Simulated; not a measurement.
# CO on a Si(100) slab cut from the P6_3/mmc phase: a probe moved over the surface at fixed height, part 2 of 2

How does the energy of CO on a Si(100) slab cut from the P6_3/mmc phase (16 atoms of substrate and one adsorbate in a 2 × 1 cell) change over two coordinates at once? A grid of runs gives the map.

DFT PBE+D3(BJ), scalar-relativistic, plane waves, PAW. Earlier steps stand in the parts before.

## Step 7: Point (0/4, 3/4) of the map's two axes

input.yaml

```yaml
crystal:
  lattice:
    - [7.6310340394, 0.0, 0.0]
    - [0.0, 6.3129357895, 0.0]
    - [0.0, 0.0, 23.3818711397]
  atoms:
    - { symbol: Si, position: [0.0, 0.9369021388, 0.1710727074] }
    - { symbol: Si, position: [0.5, 0.9369021388, 0.1710727074] }
    - { symbol: Si, position: [0.0, 0.5630978612, 0.1710727074] }
    - { symbol: Si, position: [0.5, 0.5630978612, 0.1710727074] }
    - { symbol: Si, position: [0.25, 0.4369021388, 0.2181794972] }
    - { symbol: Si, position: [0.75, 0.4369021388, 0.2181794972] }
    - { symbol: Si, position: [0.25, 0.0630978612, 0.2181794972] }
    - { symbol: Si, position: [0.75, 0.0630978612, 0.2181794972] }
    - { symbol: Si, position: [0.25, 0.9332664454, 0.3129675409] }
    - { symbol: Si, position: [0.75, 0.9332664454, 0.3129675409] }
    - { symbol: Si, position: [0.25, 0.5667335546, 0.3129675409] }
    - { symbol: Si, position: [0.75, 0.5667335546, 0.3129675409] }
    - { symbol: Si, position: [0.0, 0.4266292815, 0.3520621207] }
    - { symbol: Si, position: [0.5, 0.4266292815, 0.3520621207] }
    - { symbol: Si, position: [0.0, 0.0733707185, 0.3520621207] }
    - { symbol: Si, position: [0.5, 0.0733707185, 0.3520621207] }
    - { symbol: O, position: [0.0, 1.1766292815, 0.5103043751] }
    - { symbol: C, position: [0.0, 1.1766292815, 0.5594877784] }
basis:
  ecutwfc: 420
kpoints:
  mp_grid: { grid: [4, 4, 1] }
hamiltonian:
  xc: pbe
  pseudopotentials: { kind: paw, paw: { folder: soft_1 } }
  dispersion: d3bj
scf:
  occupations: { method: gaussian, width: 0.05 }
output:
  forces: true
  eigenvalues: true
efield:
  axis: 3
  dipole_correction: true
  ramp_width: 0.04
```

Run with:

```
dft run input.yaml --threads 1 --pin off --max-ram 3072MiB --backend cpu --events-out ev --progress --plain --runs-dir out
```

Output (excerpt; [...] marks lines left out):

```text
[...]
SCF converged after 11 iterations
Free energy (F): -10985.808538 eV
[...]
E sigma→0 (E₀):  -10985.806263 eV
Entropy (-TS):   -0.004551 eV (-0.253 meV/atom)
Fermi energy:    -1.376474 eV
Dipole field:    D = 0.002378 V/Å  (p = 0.014800 e·Å, saw-weighted, corrected)
Work function:   Φ+ = 4.6707 eV   Φ− = 4.7263 eV
Levels:          The Fermi level and band energies are counted from a zero that moves with the ramp; work functions are not
[...]
--- Forces (eV/Å), atoms counted from 1 ---
  atom   1  Si     0.00000000    -0.77955959     0.62273939
  atom   2  Si     0.00000000    -0.77737790     0.61858862
  atom   3  Si     0.00000000     0.77908642     0.62295194
  atom   4  Si     0.00000000     0.77869534     0.62424132
  atom   5  Si     0.00155752     0.01467215    -0.59146342
  atom   6  Si    -0.00155752     0.01467215    -0.59146342
  atom   7  Si    -0.00059291    -0.01360046    -0.59025269
  atom   8  Si     0.00059291    -0.01360046    -0.59025269
[...]
--- Band table (eV; the first three rows and the last of 9) ---
[...]
```

It took 54 s on 1 thread of Arm Neoverse V2, shared host; peak memory 1 GiB.

Read from this run: work function 4.67 eV (top face), 4.73 eV (bottom face); dipole along +c 0.015 e·Å per cell.

## Step 8: Grid point (1/4, 2/4) of the map's two axes

input.yaml: that of step 7 with these lines changed.

```diff
@@ -22,4 +22,4 @@
     - { symbol: Si, position: [0.5, 0.0733707185, 0.3520621207] }
-    - { symbol: O, position: [0.0, 1.1766292815, 0.5103043751] }
-    - { symbol: C, position: [0.0, 1.1766292815, 0.5594877784] }
+    - { symbol: O, position: [0.125, 0.9266292815, 0.5103043751] }
+    - { symbol: C, position: [0.125, 0.9266292815, 0.5594877784] }
 basis:
```

Run with:

```
dft run input.yaml --threads 1 --pin off --max-ram 3072MiB --backend cpu --events-out ev --progress --plain --runs-dir out
```

Output (excerpt; [...] marks lines left out):

```text
Warning: RAYON_NUM_THREADS=1 ignored (pool sized by the plan → 1); use --threads N
[...]
Pseudopotentials: kind: paw
Pseudopotential: Si, paw, valence charge 4, recommended cutoff 420 eV (normal), <dir>
Pseudopotential: O, paw, valence charge 6, recommended cutoff 420 eV (normal), <dir>
Pseudopotential: C, paw, valence charge 4, recommended cutoff 420 eV (normal), <dir>
Functional definition: PBE
[...]
Crystal: 18 atoms, lattice volume = 1126.404 Å³
Basis set: ecut = 420 eV, 22067 PW (Γ), exchange–correlation on 108×90×320 points (8 copies of the dense FFT grid, shifted against one another)
Bands: 55, of which v1, the nominal top of the filled ones, is band 37 counted from 1 (36 counted from 0)
Symmetry: 1 space group operations
Space group: P1 (ITA 1), of the structure as read, at distance tolerance 1.0e-4 Å
k-points: 10 of 16 (time reversal used)
[...]
SCF converged after 11 iterations
Free energy (F): -10985.821780 eV
[...]
E sigma→0 (E₀):  -10985.819535 eV
Entropy (-TS):   -0.004490 eV (-0.249 meV/atom)
Fermi energy:    -1.391846 eV
Dipole field:    D = 0.001073 V/Å  (p = 0.006682 e·Å, saw-weighted, corrected)
Work function:   Φ+ = 4.7028 eV   Φ− = 4.7278 eV
Levels:          The Fermi level and band energies are counted from a zero that moves with the ramp; work functions are not
[...]
--- Forces (eV/Å), atoms counted from 1 ---
  atom   1  Si    -0.00021696    -0.78101014     0.62180480
  atom   2  Si     0.00108500    -0.78201659     0.62005547
  atom   3  Si     0.00028669     0.78048907     0.62260216
  atom   4  Si    -0.00079976     0.78319767     0.62625928
  atom   5  Si     0.00036410     0.01611541    -0.59046660
  atom   6  Si    -0.00029165     0.01551230    -0.59081581
  atom   7  Si    -0.00223367    -0.01466170    -0.58715025
  atom   8  Si     0.00150788    -0.01475870    -0.58878781
[...]
--- Band table (eV; the first three rows and the last of 10) ---
[...]
```

It took 60 s on 1 thread of Arm Neoverse V2, shared host; peak memory 1.1 GiB.

This gives work function 4.70 eV (top face), 4.73 eV (bottom face); dipole along +c 0.007 e·Å per cell.

## Step 9: Point (2/4, 1/4) of the map's two axes

input.yaml: that of step 8 with these lines changed.

```diff
@@ -22,4 +22,4 @@
     - { symbol: Si, position: [0.5, 0.0733707185, 0.3520621207] }
-    - { symbol: O, position: [0.125, 0.9266292815, 0.5103043751] }
-    - { symbol: C, position: [0.125, 0.9266292815, 0.5594877784] }
+    - { symbol: O, position: [0.25, 0.6766292815, 0.5103043751] }
+    - { symbol: C, position: [0.25, 0.6766292815, 0.5594877784] }
 basis:
```

Run with:

```
dft run input.yaml --threads 1 --pin off --max-ram 3072MiB --backend cpu --events-out ev --progress --plain --runs-dir out
```

Output (excerpt; [...] marks lines left out):

```text
[...]
SCF converged after 11 iterations
Free energy (F): -10985.824937 eV
[...]
E sigma→0 (E₀):  -10985.822706 eV
Entropy (-TS):   -0.004463 eV (-0.248 meV/atom)
Fermi energy:    -1.400436 eV
Dipole field:    D = 0.000296 V/Å  (p = 0.001843 e·Å, saw-weighted, corrected)
Work function:   Φ+ = 4.7214 eV   Φ− = 4.7283 eV
Levels:          The Fermi level and band energies are counted from a zero that moves with the ramp; work functions are not
[...]
--- Forces (eV/Å), atoms counted from 1 ---
  atom   1  Si     0.00025745    -0.78222913     0.62322895
  atom   2  Si    -0.00025745    -0.78222913     0.62322895
  atom   3  Si    -0.00049120     0.78215570     0.62208508
  atom   4  Si     0.00049120     0.78215570     0.62208508
  atom   5  Si     0.00000000     0.01530069    -0.58728746
  atom   6  Si     0.00000000     0.01522073    -0.58928447
  atom   7  Si     0.00000000    -0.01585114    -0.58904013
  atom   8  Si     0.00000000    -0.01526029    -0.59023310
[...]
--- Band table (eV; the first three rows and the last of 9) ---
[...]
```

Wall time 53 s (1 thread of Arm Neoverse V2, shared host); peak memory 1 GiB.

From the log: work function 4.72 eV.

## Step 10: Grid point (1/4, 3/4) of the map's two axes

input.yaml: that of step 9 with these lines changed.

```diff
@@ -22,4 +22,4 @@
     - { symbol: Si, position: [0.5, 0.0733707185, 0.3520621207] }
-    - { symbol: O, position: [0.25, 0.6766292815, 0.5103043751] }
-    - { symbol: C, position: [0.25, 0.6766292815, 0.5594877784] }
+    - { symbol: O, position: [0.125, 1.1766292815, 0.5103043751] }
+    - { symbol: C, position: [0.125, 1.1766292815, 0.5594877784] }
 basis:
```

Run with:

```
dft run input.yaml --threads 1 --pin off --max-ram 3072MiB --backend cpu --events-out ev --progress --plain --runs-dir out
```

Output (excerpt; [...] marks lines left out):

```text
[...]
SCF converged after 11 iterations
Free energy (F): -10985.816774 eV
[...]
E sigma→0 (E₀):  -10985.814514 eV
Entropy (-TS):   -0.004519 eV (-0.251 meV/atom)
Fermi energy:    -1.385296 eV
Dipole field:    D = 0.001559 V/Å  (p = 0.009707 e·Å, saw-weighted, corrected)
Work function:   Φ+ = 4.6904 eV   Φ− = 4.7269 eV
Levels:          The Fermi level and band energies are counted from a zero that moves with the ramp; work functions are not
[...]
--- Forces (eV/Å), atoms counted from 1 ---
  atom   1  Si    -0.00007788    -0.77975708     0.62257570
  atom   2  Si     0.00033991    -0.77859897     0.61995648
  atom   3  Si     0.00019500     0.77949065     0.62307569
  atom   4  Si    -0.00068437     0.77947479     0.62390522
  atom   5  Si     0.00081903     0.01482993    -0.59131481
  atom   6  Si    -0.00118482     0.01479009    -0.59138828
  atom   7  Si    -0.00073629    -0.01385007    -0.59000889
  atom   8  Si    -0.00005289    -0.01437387    -0.59036500
[...]
--- Band table (eV; the first three rows and the last of 10) ---
[...]
```

Wall time 60 s (1 thread of Arm Neoverse V2, shared host); peak memory 1.1 GiB.

Read from this run: work function 4.69 eV (top face), 4.73 eV (bottom face); dipole along +c 0.010 e·Å per cell.

## Step 11: Energy over the grid

12 points were computed, 4 more follow by symmetry. Energies in meV, from the lowest computed point:

```
position of O17 along the second surface vector, from above Si13 ↓, position of O17 along the first surface vector, from above Si13 →   0/4  1/4  2/4  3/4
                                                                                                                                  3/4  16.4  8.2  0.6  8.2
                                                                                                                                  2/4   6.1  3.2  0.3  3.2
                                                                                                                                  1/4   2.6  1.3  0.0  1.3
                                                                                                                                  0/4  12.9  6.5  0.5  6.5
```

The dipole moment (e·Å) at each point:

```
position of O17 along the second surface vector, from above Si13 ↓, position of O17 along the first surface vector, from above Si13 →    0/4    1/4    2/4    3/4
                                                                                                                                  3/4  0.015  0.010  0.005  0.010
                                                                                                                                  2/4  0.010  0.007  0.003  0.007
                                                                                                                                  1/4  0.006  0.004  0.002  0.004
                                                                                                                                  0/4  0.015  0.010  0.005  0.010
```

## Step 12: Summary of results

This closing draws on all 2 parts.

| quantity | value |
| --- | --- |
| lowest point | (2/4, 1/4) of the map's two axes |
| highest computed point | (0/4, 3/4) of the map's two axes, 16.4 meV above the lowest |
| dipole moment (e·Å) | 0.002 at (2/4, 1/4) of the map's two axes to 0.015 at (0/4, 0/4) of the map's two axes; 0.002 at the lowest point |
| time for all points | 11 min on 1 thread, shared host |

What this shows: The lowest computed point is at (2/4, 1/4) of the map's two axes. The highest computed point, (0/4, 3/4) of the map's two axes, lies 16.4 meV above the lowest. The final runs have no spin polarisation, so a magnetic state may lie lower.
